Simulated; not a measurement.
# C4H11In: single points with varied inputs

How do the results and run time of C4H11In respond when the settings are drawn wide?

The runs use an electronic-structure code, Gaussian basis; the settings change from run to run.

### 1 The relaxed structure

The structure was relaxed beforehand with PBE0-D4 in a triple-zeta def2 set. In takes a core potential in def2 sets; no spin-orbit term is included.

SMILES `C[CH2][InH][CH2]C`, 16 atoms, charge 0, spin multiplicity 1.

Atoms are counted from 1 here; the program's logs count them from 0.

Bond lengths: C1–C2 1.523 Å, C1–H6 1.096 Å, C1–H7 1.093 Å, C1–H8 1.093 Å, C2–In3 2.173 Å, C2–H9 1.095 Å, C2–H10 1.096 Å, In3–C4 2.173 Å, In3–H11 1.742 Å, C4–C5 1.523 Å, C4–H12 1.095 Å, C4–H13 1.096 Å, C5–H14 1.096 Å, C5–H15 1.093 Å, C5–H16 1.093 Å. Angles: C2–C1–H6 111.8°, C2–C1–H7 111.9°, C2–C1–H8 111.9°, H6–C1–H7 107.1°, H6–C1–H8 107.0°, H7–C1–H8 106.7°, C1–C2–In3 117.0°, C1–C2–H9 110.8°, C1–C2–H10 110.7°, In3–C2–H9 106.3°, In3–C2–H10 106.1°, H9–C2–H10 105.1°, C2–In3–C4 123.8°, C2–In3–H11 118.2°, C4–In3–H11 118.1°, In3–C4–C5 117.0°, In3–C4–H12 106.3°, In3–C4–H13 106.2° and more.

### 2 SPW92/x2c-TZVPPall

Set apart from the defaults: finite nuclei, the search for lower states set to light.

Contents of in.yaml:

```yaml
crystal:
  periodic: [false, false, false]
  atoms:
    - {symbol: C, position_ang: [0.266649, 1.376758, 1.575599]}
    - {symbol: C, position_ang: [0.235333, -0.088510, 1.989654]}
    - {symbol: In, position_ang: [-0.107860, -1.549635, 0.418533]}
    - {symbol: C, position_ang: [-0.313397, -1.036943, -1.682883]}
    - {symbol: C, position_ang: [-0.146646, 0.430358, -2.055496]}
    - {symbol: H, position_ang: [0.443798, 2.038065, 2.431156]}
    - {symbol: H, position_ang: [1.054975, 1.578342, 0.845913]}
    - {symbol: H, position_ang: [-0.674553, 1.691970, 1.117576]}
    - {symbol: H, position_ang: [-0.538233, -0.262949, 2.745280]}
    - {symbol: H, position_ang: [1.176176, -0.375464, 2.472323]}
    - {symbol: H, position_ang: [-0.224553, -3.228802, 0.868027]}
    - {symbol: H, position_ang: [0.408009, -1.659940, -2.222774]}
    - {symbol: H, position_ang: [-1.297590, -1.406348, -1.991966]}
    - {symbol: H, position_ang: [-0.265919, 0.593113, -3.132518]}
    - {symbol: H, position_ang: [-0.879895, 1.065637, -1.552057]}
    - {symbol: H, position_ang: [0.840803, 0.811546, -1.782067]}
basis:
  gaussian: {orbitals: x2c-TZVPPall, nuclear_model: gaussian}
hamiltonian: {xc: {name: SPW92}}
scf: {lower_state_search: light}
output: {forces: true}
```

Started as:

```console
dft run in.yaml --threads 4 --pin off --events-out ev --progress --plain --max-ram 11315MiB
```

What it wrote:

```text
Functional definition: SPW92
  name "SPW92"
  cite "Dirac, Proc. Camb. Phil. Soc. 26, 376 (1930) doi:10.1017/S0305004100016108"
  cite "Slater, Phys. Rev. 81, 385 (1951) doi:10.1103/PhysRev.81.385"
  cite "Perdew & Wang, Phys. Rev. B 45, 13244 (1992) doi:10.1103/PhysRevB.45.13244"
  exchange = slater_x
  correlation = pw_c
1922 factors; their error is unknown
mean field evaluation 1: about -164128.1408 eV, gradient 1.1e2 eV
mean field evaluation 2: about -163993.5071 eV, gradient 2.2e2 eV
mean field evaluation 4: about -164157.2400 eV, gradient 1.3e1 eV
mean field evaluation 8: about -164157.6104 eV, gradient 4.2e-1 eV
mean field evaluation 16: about -164157.5719 eV, gradient 1.3e-2 eV
mean field -164157.57190131 eV, -6032.6794973743 hartree, gradient 9.4e-6 eV, S^2 0.000000; 0 other end points of the search recorded, 0 dependent functions left out
the calculation of the forces begins
reference -164157.57195422 eV, -6032.6794993189 hartree; 42, 42 occupied and 296, 296 virtual orbitals, 1922 factors
Total energy: -164157.57195422 eV, -6032.6794993189 hartree
Relativity: scalar
Atom 0 at     0.266649     1.376758     1.575599 Å, force    -0.021590    -0.545350     0.102194 eV/Å
Atom 1 at     0.235333    -0.088510     1.989654 Å, force    -0.054667     0.289548    -0.465441 eV/Å
Atom 2 at    -0.107860    -1.549635     0.418533 Å, force     0.011594     0.158676    -0.043980 eV/Å
Atom 3 at    -0.313397    -1.036943    -1.682883 Å, force     0.104755     0.474653     0.258816 eV/Å
Atom 4 at    -0.146646     0.430358    -2.055496 Å, force    -0.050695    -0.521358     0.184522 eV/Å
Atom 5 at     0.443798     2.038065     2.431156 Å, force     0.043597     0.157498     0.211524 eV/Å
Atom 6 at     1.054975     1.578342     0.845913 Å, force     0.193031     0.049809    -0.202275 eV/Å
Atom 7 at    -0.674553     1.691970     1.117576 Å, force    -0.232930     0.078239    -0.129580 eV/Å
Atom 8 at    -0.538233    -0.262949     2.745280 Å, force    -0.192196    -0.087985     0.157567 eV/Å
Atom 9 at     1.176176    -0.375464     2.472323 Å, force     0.218094    -0.114886     0.092188 eV/Å
Atom 10 at    -0.224553    -3.228802     0.868027 Å, force     0.003611     0.050302    -0.012238 eV/Å
Atom 11 at     0.408009    -1.659940    -2.222774 Å, force     0.172882    -0.176559    -0.083893 eV/Å
Atom 12 at    -1.297590    -1.406348    -1.991966 Å, force    -0.231669    -0.116413    -0.029759 eV/Å
Atom 13 at    -0.265919     0.593113    -3.132518 Å, force    -0.029905     0.035632    -0.263160 eV/Å
Atom 14 at    -0.879895     1.065637    -1.552057 Å, force    -0.177324     0.166310     0.142316 eV/Å
Atom 15 at     0.840803     0.811546    -1.782067 Å, force     0.243412     0.101883     0.081199 eV/Å
Dipole moment:     0.010029     0.143464    -0.037984 e Å
```

Run time: 3.8 s. Hardware: 4 threads of Arm Neoverse V2, shared host; peak memory 0.57 GiB.

Largest force 0.555 eV/Å, dipole 0.71 D.

### 3 RPBE/def2-mTZVP

Set apart from the defaults: multiplicity 3, restricted open-shell orbitals, density fitting with def2-universal-jkfit, finite nuclei, high accuracy.

Edit in.yaml of step 2 so:

```diff
@@ -20,5 +20,6 @@
 basis:
-  gaussian: {orbitals: x2c-TZVPPall, nuclear_model: gaussian}
-hamiltonian: {xc: {name: SPW92}}
-scf: {lower_state_search: light}
+  gaussian: {orbitals: def2-mTZVP, fitting: {mean_field: def2-universal-jkfit}, nuclear_model: gaussian}
+magnetization: {spin_polarized: false, initial_magnetization: 2}
+hamiltonian: {xc: {name: RPBE}}
+accuracy: high
 output: {forces: true}
```

Launched as before.

What it wrote:

```text
Functional definition: RPBE
  name "RPBE"
  cite "Hammer, Hansen & Nørskov, Phys. Rev. B 59, 7413 (1999) doi:10.1103/PhysRevB.59.7413"
  cite "Perdew, Burke & Ernzerhof, Phys. Rev. Lett. 77, 3865 (1996) doi:10.1103/PhysRevLett.77.3865"
  parameter kappa = 0.804
  parameter beta = 0.06672455060314922
  exchange = rpbe_x(kappa = kappa, mu = beta*pi^2/3)
  correlation = pbe_c(beta = beta)
716 factors; integrals over basis functions are off by at most 6.5e-1 eV
mean field evaluation 1: about -9469.5528 eV, gradient 1.0e2 eV
mean field evaluation 2: about -9469.5568 eV, gradient 1.0e2 eV
mean field evaluation 4: about -9493.6140 eV, gradient 2.8e1 eV
mean field evaluation 8: about -9499.4147 eV, gradient 1.2e1 eV
mean field evaluation 16: about -9500.1479 eV, gradient 7.5e-2 eV
mean field evaluation 32: about -9500.0786 eV, gradient 3.1e0 eV
mean field evaluation 64: about -9468.7182 eV, gradient 6.9e1 eV
mean field evaluation 96: about -9483.4121 eV, gradient 1.6e1 eV
mean field -9500.14800445 eV, -349.1239997318 hartree, gradient 4.5e-8 eV, S^2 2.000000; 6 other end points of the search recorded, 0 dependent functions left out
the calculation of the forces begins
reference -9500.14801127 eV, -349.1239999825 hartree; 29, 27 occupied and 116, 118 virtual orbitals, 716 factors
Total energy: -9500.14801127 eV, -349.1239999825 hartree
Atom 0 at     0.266649     1.376758     1.575599 Å, force    -0.111511    -0.502769    -0.415377 eV/Å
Atom 1 at     0.235333    -0.088510     1.989654 Å, force     0.438328     2.264887     1.417458 eV/Å
Atom 2 at    -0.107860    -1.549635     0.418533 Å, force    -0.157527    -2.235309     0.609567 eV/Å
Atom 3 at    -0.313397    -1.036943    -1.682883 Å, force    -0.187995     1.289170    -2.389742 eV/Å
Atom 4 at    -0.146646     0.430358    -2.055496 Å, force     0.060500    -0.237806     0.621844 eV/Å
Atom 5 at     0.443798     2.038065     2.431156 Å, force     0.075470     0.125405     0.384845 eV/Å
Atom 6 at     1.054975     1.578342     0.845913 Å, force     0.302323     0.052235    -0.093143 eV/Å
Atom 7 at    -0.674553     1.691970     1.117576 Å, force    -0.305949     0.082108    -0.002113 eV/Å
Atom 8 at    -0.538233    -0.262949     2.745280 Å, force    -0.525506    -0.311706    -0.280685 eV/Å
Atom 9 at     1.176176    -0.375464     2.472323 Å, force     0.349747    -0.338999    -0.402234 eV/Å
Atom 10 at    -0.224553    -3.228802     0.868027 Å, force    -0.002156    -0.033431     0.006109 eV/Å
Atom 11 at     0.408009    -1.659940    -2.222774 Å, force     0.487792    -0.190780     0.419049 eV/Å
Atom 12 at    -1.297590    -1.406348    -1.991966 Å, force    -0.375553    -0.046919     0.509328 eV/Å
Atom 13 at    -0.265919     0.593113    -3.132518 Å, force    -0.071034    -0.076381    -0.398634 eV/Å
Atom 14 at    -0.879895     1.065637    -1.552057 Å, force    -0.288896     0.127505     0.043147 eV/Å
Atom 15 at     0.840803     0.811546    -1.782067 Å, force     0.311965     0.032791    -0.029417 eV/Å
Dipole moment:     0.053366     0.762711    -0.206754 e Å
```

Wall time 20 s (4 threads of Arm Neoverse V2, shared host); peak memory 0.41 GiB.

Largest force 2.722 eV/Å, dipole 3.80 D.

### 4 wB97/def2-TZVPP

Options: atoms shaken by 0.03 Å.

Contents of in.yaml:

```yaml
crystal:
  periodic: [false, false, false]
  atoms:
    - {symbol: C, position_ang: [0.289314, 1.312676, 1.559361]}
    - {symbol: C, position_ang: [0.198150, -0.082488, 1.891630]}
    - {symbol: In, position_ang: [-0.105302, -1.527328, 0.431334]}
    - {symbol: C, position_ang: [-0.285309, -1.034772, -1.678645]}
    - {symbol: C, position_ang: [-0.111143, 0.428996, -2.023974]}
    - {symbol: H, position_ang: [0.384042, 1.993347, 2.404057]}
    - {symbol: H, position_ang: [1.054271, 1.537309, 0.885745]}
    - {symbol: H, position_ang: [-0.628096, 1.680273, 1.133643]}
    - {symbol: H, position_ang: [-0.545377, -0.293935, 2.710588]}
    - {symbol: H, position_ang: [1.165776, -0.381381, 2.458751]}
    - {symbol: H, position_ang: [-0.168570, -3.236898, 0.871505]}
    - {symbol: H, position_ang: [0.397906, -1.603022, -2.163597]}
    - {symbol: H, position_ang: [-1.278657, -1.363726, -1.978833]}
    - {symbol: H, position_ang: [-0.272726, 0.560904, -3.113845]}
    - {symbol: H, position_ang: [-0.886270, 1.074081, -1.549390]}
    - {symbol: H, position_ang: [0.845295, 0.871140, -1.790499]}
basis:
  gaussian: {orbitals: def2-TZVPP}
hamiltonian: {xc: {name: wB97}}
```

Launched as before.

What it wrote:

```text
Functional definition: wB97
  name "wB97"
  cite "Chai & Head-Gordon, J. Chem. Phys. 128, 084106 (2008) doi:10.1063/1.2834918"
  cite "Becke, J. Chem. Phys. 107, 8554 (1997) doi:10.1063/1.475007"
  parameter omega = 0.4/bohr
  parameter cx1 = 1.13116
  parameter cx2 = -2.74915
  parameter cx3 = 12.0900
  parameter cx4 = -5.71642
  parameter css1 = -2.55352
  parameter css2 = 11.8926
  parameter css3 = -26.9452
  parameter css4 = 17.0927
  parameter cos1 = 3.99051
  parameter cos2 = -17.0066
  parameter cos3 = 1.07292
  parameter cos4 = 8.88211
  # The coefficients of nought are those of the uniform gas.
  exchange = spin_sum(e_x_unif_sr(omega)*poly(b97_u_x, 1, cx1, cx2, cx3, cx4)) + exact_x_lr(omega)
  correlation = spin_sum(e_c_pw_same_spin*poly(b97_u_same, 1, css1, css2, css3, css4))
      + integral(e_c_pw_opposite_spin*poly(b97_u_opposite, 1, cos1, cos2, cos3, cos4))
1757 factors; their error is unknown
613 factors; integrals over basis functions are off by at most 2.3e-5 eV
mean field evaluation 1: about -9494.3251 eV, gradient 5.7e1 eV
mean field evaluation 2: about -9497.2982 eV, gradient 4.6e1 eV
mean field evaluation 4: about -9502.0522 eV, gradient 1.4e0 eV
mean field evaluation 8: about -9502.0047 eV, gradient 7.2e-1 eV
mean field evaluation 16: about -9502.0053 eV, gradient 5.9e-5 eV
mean field -9502.00532603 eV, -349.1922550412 hartree, gradient 6.0e-5 eV, S^2 0.000000; 0 other end points of the search recorded, 0 dependent functions left out
reference -9502.00531127 eV, -349.1922544988 hartree; 28, 28 occupied and 300, 300 virtual orbitals, 1757 factors
Total energy: -9502.00531127 eV, -349.1922544988 hartree
```

Wall time 11 s (4 threads of Arm Neoverse V2, shared host); peak memory 0.86 GiB.

### 5 wB97M-V/def2-mTZVPP

Options: unrestricted orbitals, atoms shaken by 0.08 Å.

Contents of in.yaml:

```yaml
crystal:
  periodic: [false, false, false]
  atoms:
    - {symbol: C, position_ang: [0.206841, 1.400494, 1.521505]}
    - {symbol: C, position_ang: [0.181987, -0.048680, 1.944868]}
    - {symbol: In, position_ang: [-0.104377, -1.524016, 0.331643]}
    - {symbol: C, position_ang: [-0.290975, -0.881019, -1.643746]}
    - {symbol: C, position_ang: [-0.132887, 0.415526, -2.211586]}
    - {symbol: H, position_ang: [0.509141, 1.942308, 2.398649]}
    - {symbol: H, position_ang: [0.896691, 1.601311, 0.887758]}
    - {symbol: H, position_ang: [-0.683948, 1.863620, 1.079712]}
    - {symbol: H, position_ang: [-0.616573, -0.283795, 2.808502]}
    - {symbol: H, position_ang: [1.159076, -0.367258, 2.447690]}
    - {symbol: H, position_ang: [-0.234890, -3.198112, 1.036035]}
    - {symbol: H, position_ang: [0.500747, -1.636061, -2.236460]}
    - {symbol: H, position_ang: [-1.248264, -1.357201, -2.012431]}
    - {symbol: H, position_ang: [-0.156087, 0.610580, -3.028111]}
    - {symbol: H, position_ang: [-1.004821, 1.165040, -1.556151]}
    - {symbol: H, position_ang: [0.852664, 0.934685, -1.691768]}
basis:
  gaussian: {orbitals: def2-mTZVPP}
magnetization: {spin_polarized: true, initial_magnetization: 0}
hamiltonian: {xc: {name: wB97M-V}}
```

The command is unchanged.

What it wrote:

```text
Functional definition: wB97M-V
  name "wB97M-V"
  cite "Mardirossian & Head-Gordon, J. Chem. Phys. 144, 214110 (2016) doi:10.1063/1.4952647"
  cite "Becke, J. Chem. Phys. 107, 8554 (1997) doi:10.1063/1.475007"
  cite "Vydrov & Van Voorhis, J. Chem. Phys. 133, 244103 (2010) doi:10.1063/1.3521275"
  # Of w^i u^j: cxij and so on, Table III.
  parameter omega = 0.3/bohr
  parameter cx = 0.15
  parameter cx01 = 1.007
  parameter cx10 = 0.259
  parameter css00 = 0.443
  parameter css04 = -1.437
  parameter css10 = -4.535
  parameter css20 = -3.390
  parameter css43 = 4.278
  parameter cos00 = 1.000
  parameter cos10 = 1.358
  parameter cos20 = 2.924
  parameter cos21 = -8.812
  parameter cos60 = -1.390
  parameter cos61 = 9.142
  parameter b = 6.0
  parameter c = 0.01
  gx(w, u) = 1 - cx + cx01*u + cx10*w
  gss(w, u) = css00 + css04*u^4 + css10*w + css20*w^2 + css43*w^4*u^3
  gos(w, u) = cos00 + cos10*w + (cos20 + cos21*u)*w^2 + (cos60 + cos61*u)*w^6
  exchange = spin_sum(e_x_unif_sr(omega)*gx(b97_w, b97_u_x)) + cx*exact_x_sr(omega) + exact_x_lr(omega)
  correlation = spin_sum(e_c_pw_mod_same_spin*gss(b97_w, b97_u_same))
      + integral(e_c_pw_mod_opposite_spin*gos(b97_w_opposite, b97_u_opposite)) + vv10(b, c)
1772 factors; their error is unknown
391 factors; integrals over basis functions are off by at most 5.6e-6 eV
mean field evaluation 1: about -9484.9170 eV, gradient 4.3e1 eV
mean field evaluation 2: about -9486.5148 eV, gradient 3.8e1 eV
mean field evaluation 4: about -9493.5407 eV, gradient 1.0e0 eV
mean field evaluation 8: about -9493.5443 eV, gradient 2.4e-1 eV
mean field evaluation 16: about -9493.5446 eV, gradient 1.7e-4 eV
mean field -9493.54457459 eV, -348.8813281605 hartree, gradient 6.2e-5 eV, S^2 0.000000; 0 other end points of the search recorded, 0 dependent functions left out
reference -9493.54465253 eV, -348.8813310248 hartree; 28, 28 occupied and 139, 139 virtual orbitals, 1772 factors
Total energy: -9493.54465253 eV, -348.8813310248 hartree
```

Run time: 16 s. Hardware: 4 threads of Arm Neoverse V2, shared host; peak memory 1 GiB.

⟨S²⟩ 0.000.

### 6 wB97/def2-SVPD

Set apart from the defaults: multiplicity 3, atoms shaken by 0.08 Å, a point charge of 2.00 e beside it.

Contents of in.yaml:

```yaml
crystal:
  periodic: [false, false, false]
  atoms:
    - {symbol: C, position_ang: [0.196854, 1.305212, 1.685514]}
    - {symbol: C, position_ang: [0.196843, -0.097183, 1.973281]}
    - {symbol: In, position_ang: [-0.230655, -1.535735, 0.554015]}
    - {symbol: C, position_ang: [-0.214979, -1.125351, -1.742342]}
    - {symbol: C, position_ang: [-0.122853, 0.528720, -1.969938]}
    - {symbol: H, position_ang: [0.603708, 2.044435, 2.500021]}
    - {symbol: H, position_ang: [1.138005, 1.731848, 0.887344]}
    - {symbol: H, position_ang: [-0.683220, 1.648858, 1.115313]}
    - {symbol: H, position_ang: [-0.513102, -0.201525, 2.720960]}
    - {symbol: H, position_ang: [1.159233, -0.470937, 2.525838]}
    - {symbol: H, position_ang: [-0.316852, -3.259679, 1.125223]}
    - {symbol: H, position_ang: [0.452722, -1.570370, -2.291067]}
    - {symbol: H, position_ang: [-1.413249, -1.362701, -2.005600]}
    - {symbol: H, position_ang: [-0.197084, 0.602630, -3.142023]}
    - {symbol: H, position_ang: [-0.826137, 1.134211, -1.523947]}
    - {symbol: H, position_ang: [0.897822, 0.796430, -1.814475]}
basis:
  gaussian: {orbitals: def2-SVPD, point_charges: [{charge: 2.00, position_ang: [6.108, 0.558, -0.045]}]}
magnetization: {spin_polarized: true, initial_magnetization: 2}
hamiltonian: {xc: {name: wB97}}
output: {forces: true}
```

Launched as before.

What it wrote:

```text
Functional definition: wB97
  name "wB97"
  cite "Chai & Head-Gordon, J. Chem. Phys. 128, 084106 (2008) doi:10.1063/1.2834918"
  cite "Becke, J. Chem. Phys. 107, 8554 (1997) doi:10.1063/1.475007"
  parameter omega = 0.4/bohr
  parameter cx1 = 1.13116
  parameter cx2 = -2.74915
  parameter cx3 = 12.0900
  parameter cx4 = -5.71642
  parameter css1 = -2.55352
  parameter css2 = 11.8926
  parameter css3 = -26.9452
  parameter css4 = 17.0927
  parameter cos1 = 3.99051
  parameter cos2 = -17.0066
  parameter cos3 = 1.07292
  parameter cos4 = 8.88211
  # The coefficients of nought are those of the uniform gas.
  exchange = spin_sum(e_x_unif_sr(omega)*poly(b97_u_x, 1, cx1, cx2, cx3, cx4)) + exact_x_lr(omega)
  correlation = spin_sum(e_c_pw_same_spin*poly(b97_u_same, 1, css1, css2, css3, css4))
      + integral(e_c_pw_opposite_spin*poly(b97_u_opposite, 1, cos1, cos2, cos3, cos4))
1733 factors; their error is unknown
877 factors; integrals over basis functions are off by at most 1.7e-5 eV
mean field evaluation 1: about -9485.0167 eV, gradient 3.0e1 eV
mean field evaluation 2: about -9487.1456 eV, gradient 2.6e1 eV
mean field evaluation 4: about -9490.8608 eV, gradient 1.8e0 eV
mean field evaluation 8: about -9491.2835 eV, gradient 5.2e-1 eV
mean field evaluation 16: about -9491.2558 eV, gradient 4.9e-2 eV
mean field evaluation 32: about -9491.2559 eV, gradient 8.7e-5 eV
mean field -9491.25594444 eV, -348.7972225538 hartree, gradient 3.1e-6 eV, S^2 2.008295; 4 other end points of the search recorded, 0 dependent functions left out
the calculation of the forces begins
reference -9491.25594513 eV, -348.7972225791 hartree; 29, 27 occupied and 171, 173 virtual orbitals, 1733 factors
Total energy: -9491.25594513 eV, -348.7972225791 hartree
Atom 0 at     0.196854     1.305212     1.685514 Å, force     4.487192     5.683560    -2.459616 eV/Å
Atom 1 at     0.196843    -0.097183     1.973281 Å, force     3.112709    -1.208225     0.974408 eV/Å
Atom 2 at    -0.230655    -1.535735     0.554015 Å, force     1.340828    -2.431977     0.725389 eV/Å
Atom 3 at    -0.214979    -1.125351    -1.742342 Å, force    -8.800926     7.005881     0.696716 eV/Å
Atom 4 at    -0.122853     0.528720    -1.969938 Å, force     1.739614    -5.248548    -3.192767 eV/Å
Atom 5 at     0.603708     2.044435     2.500021 Å, force    -1.701542    -1.347691    -0.685301 eV/Å
Atom 6 at     1.138005     1.731848     0.887344 Å, force    -2.331886    -1.740821     1.491540 eV/Å
Atom 7 at    -0.683220     1.648858     1.115313 Å, force    -0.109442     0.306744     0.694396 eV/Å
Atom 8 at    -0.513102    -0.201525     2.720960 Å, force    -2.184510    -0.704326     1.836924 eV/Å
Atom 9 at     1.159233    -0.470937     2.525838 Å, force    -1.416152     0.634828    -1.200927 eV/Å
Atom 10 at    -0.316852    -3.259679     1.125223 Å, force    -0.237597     0.869509    -0.950656 eV/Å
Atom 11 at     0.452722    -1.570370    -2.291067 Å, force     4.371333    -3.455797    -2.927174 eV/Å
Atom 12 at    -1.413249    -1.362701    -2.005600 Å, force     3.293014    -0.140395     0.951666 eV/Å
Atom 13 at    -0.197084     0.602630    -3.142023 Å, force    -0.294453    -0.164468     1.872085 eV/Å
Atom 14 at    -0.826137     1.134211    -1.523947 Å, force    -1.912812     1.405833     1.408821 eV/Å
Atom 15 at     0.897822     0.796430    -1.814475 Å, force     1.059151     0.721675     0.688144 eV/Å
Dipole moment:    -1.332906     0.277099    -0.593960 e Å
```

Wall time 62 s (4 threads of Arm Neoverse V2, shared host); peak memory 1.2 GiB.

Largest force 11.270 eV/Å, dipole 7.13 D, ⟨S²⟩ 2.008.

(Continued in part 2 of 2.)
